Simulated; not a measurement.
# TiNH₂ (doublet): one geometry, many settings at a displaced geometry (v2)

What do other methods and options give for TiNH₂ (doublet) at this geometry, and how long do they take?

Method: the settings change from run to run; program: unnamed code, Gaussian basis.

24 further runs of the same task are left out: 7 for a known fault of the program, 5 that didn't finish, 12 set aside as unsound or not needed.

## (1) The system

The geometry is a PBE0/def2-TZVP stationary point (not a proven minimum) with its atoms shifted at random (size 0.100 Å).

4 atoms, charge 0, spin multiplicity 2.

Atoms are counted from 1 here; the program's logs count them from 0.

Bond lengths: Ti1–N2 1.871 Å, N2–H3 0.995 Å, N2–H4 1.099 Å. Angles: Ti1–N2–H3 131.6°, Ti1–N2–H4 115.8°, H3–N2–H4 109.4°.

## (2) HF/def2-SVP

Input file in.yaml:

```yaml
crystal:
  periodic: [false, false, false]
  atoms:
    - {symbol: Ti, position_ang: [0.037619, -0.000147, 0.485687]}
    - {symbol: N, position_ang: [-0.127255, 0.014777, -1.377561]}
    - {symbol: H, position_ang: [-0.050634, 0.751229, -2.042188]}
    - {symbol: H, position_ang: [0.032474, -0.949586, -1.879970]}
basis:
  gaussian: {orbitals: def2-SVP}
magnetization: {spin_polarized: true, initial_magnetization: 1}
hamiltonian: {xc: hf}
output: {forces: true, orbitals: {seedname: orbitals}}
```

Command:

```console
$ dft run in.yaml --threads 1 --pin off --events-out ev --progress --plain --max-ram 2393MiB
```

Log, cut to the lines that bear on the results:

```text
Functional definition: HF
  name "HF"
  cite "Fock, Z. Phys. 61, 126 (1930) doi:10.1007/BF01340294"
  parent pbe
[...]
597 factors; integrals over basis functions are off by at most 1.3e-3 eV
[...]
mean field -24595.10890511 eV, -903.8535810992 hartree, gradient 1.4e-7 eV, S^2 1.745452; 8 other end points of the search recorded, 0 dependent functions left out
[...]
reference -24595.10890511 eV, -903.8535810992 hartree; 16, 15 occupied and 39, 40 virtual orbitals, 597 factors
Total energy: -24595.10890511 eV, -903.8535810992 hartree
Atom 0 at     0.037619    -0.000147     0.485687 Å, force     0.126298     0.016620     2.830871 eV/Å
Atom 1 at    -0.127255     0.014777    -1.377561 Å, force     0.534380    -3.164548    -3.178842 eV/Å
Atom 2 at    -0.050634     0.751229    -2.042188 Å, force    -0.082353     0.124822    -0.701434 eV/Å
Atom 3 at     0.032474    -0.949586    -1.879970 Å, force    -0.578325     3.023106     1.049405 eV/Å
Dipole moment:     0.101281    -0.018309     0.148483 e Å
```

It took 7.5 s on 1 thread of Arm Neoverse V2, shared host.

From the report: ⟨S²⟩ of the determinant 1.745 (pure doublet: 0.75). The determinant is far from a pure spin state, so its energy mixes those of several spin states (harmless only where they are near-degenerate, as at dissociation).

## (3) MP2 on ROHF/STO-3G

in.yaml: that of step 2 with these lines changed.

```diff
@@ -8,5 +8,4 @@
 basis:
-  gaussian: {orbitals: def2-SVP}
-magnetization: {spin_polarized: true, initial_magnetization: 1}
-hamiltonian: {xc: hf}
-output: {forces: true, orbitals: {seedname: orbitals}}
+  gaussian: {orbitals: STO-3G}
+magnetization: {spin_polarized: false, initial_magnetization: 1}
+correlation: {method: mp2, electrons: outside_noble_gas}
```

The command is unchanged.

Log, cut to the lines that bear on the results:

```text
Functional definition: HF
  name "HF"
  cite "Fock, Z. Phys. 61, 126 (1930) doi:10.1007/BF01340294"
  parent pbe
[...]
334 factors; integrals over basis functions are off by at most 1.5e-4 eV
[...]
mean field -24342.28940537 eV, -894.5626358509 hartree, gradient 3.4e-10 eV, S^2 0.750000; 16 other end points of the search recorded, 0 dependent functions left out
[...]
10 core orbitals not correlated: weight in the atoms' cores, before any rotation towards them, 0.998 or more for the frozen orbitals, at most 0.001 for the correlated occupied ones
reference -24342.28940537 eV, -894.5626358509 hartree; 6, 5 occupied and 9, 10 virtual orbitals, 334 factors
second order -2.49646636 eV of doubles, -0.00980524 eV of singles
Total energy: -24344.79567696 eV, -894.6547396332 hartree
```

Run time: 2.6 s. Hardware: 1 thread of Arm Neoverse V2, shared host.

## (4) MP2 on UHF/def2-SVP

in.yaml: that of step 3 with these lines changed.

```diff
@@ -8,4 +8,5 @@
 basis:
-  gaussian: {orbitals: STO-3G}
-magnetization: {spin_polarized: false, initial_magnetization: 1}
-correlation: {method: mp2, electrons: outside_noble_gas}
+  gaussian: {orbitals: def2-SVP}
+magnetization: {spin_polarized: true, initial_magnetization: 1}
+correlation: {method: mp2, electrons: valence}
+output: {forces: true}
```

Launched as before.

Log, cut to the lines that bear on the results:

```text
Functional definition: HF
  name "HF"
  cite "Fock, Z. Phys. 61, 126 (1930) doi:10.1007/BF01340294"
  parent pbe
[...]
597 factors; integrals over basis functions are off by at most 1.3e-3 eV
[...]
mean field -24595.10890511 eV, -903.8535810992 hartree, gradient 1.4e-7 eV, S^2 1.745452; 14 other end points of the search recorded, 0 dependent functions left out
6 core orbitals not correlated: weight in the atoms' cores, before any rotation towards them, 1.000 or more for the frozen orbitals, at most 0.000 for the correlated occupied ones
reference -24595.10890511 eV, -903.8535810992 hartree; 10, 9 occupied and 39, 40 virtual orbitals, 597 factors
second order -9.62463113 eV of doubles, -0.00000000 eV of singles
[...]
Total energy: -24604.73353624 eV, -904.2072797695 hartree
Atom 0 at     0.037619    -0.000147     0.485687 Å, force     0.027363    -0.025620     1.435993 eV/Å
Atom 1 at    -0.127255     0.014777    -1.377561 Å, force     0.465739    -3.079862    -1.283689 eV/Å
Atom 2 at    -0.050634     0.751229    -2.042188 Å, force    -0.020618     0.622791    -1.078561 eV/Å
Atom 3 at     0.032474    -0.949586    -1.879970 Å, force    -0.472483     2.482691     0.926257 eV/Å
Dipole moment:     0.091682    -0.027816     0.093671 e Å
```

Run time: 9 s. Hardware: 1 thread of Arm Neoverse V2, shared host.

From the report: ⟨S²⟩ of the determinant 1.745 (pure doublet: 0.75). The determinant is far from a pure spin state, so its energy mixes those of several spin states (harmless only where they are near-degenerate, as at dissociation).

## (5) The runs in one table

Where basis and cores are those of an earlier RCCSDT(Q)/def2-SVP run (-24601.9912 eV), and the state is the same kind, the miss against it is given.

| level | correlated | functions | energy (eV) | from RCCSDT(Q) (meV) | time |
| --- | --- | --- | --- | --- | --- |
| HF/def2-SVP |  | 55 | -24595.1089 | 6882.3 | 7.5 s |
| MP2 on ROHF/STO-3G | outside noble gas | 25 | -24344.7957 |  | 2.6 s |
| MP2 on UHF/def2-SVP | valence | 55 | -24604.7335 |  | 9 s |

## (6) What came out

| quantity | value |
| --- | --- |
| runs | 3 |
| quickest | MP2 on ROHF/STO-3G, 2.6 s |
| slowest | MP2 on UHF/def2-SVP, 9 s |

In words: Total energies in different bases, with other cores or another treatment of relativity can't be set against each other. MP2 on UHF/def2-SVP took 3 times as long as MP2 on ROHF/STO-3G; the jobs differ in more than the method. Hartree-Fock, CASSCF and CASCI lack dynamic correlation by design.
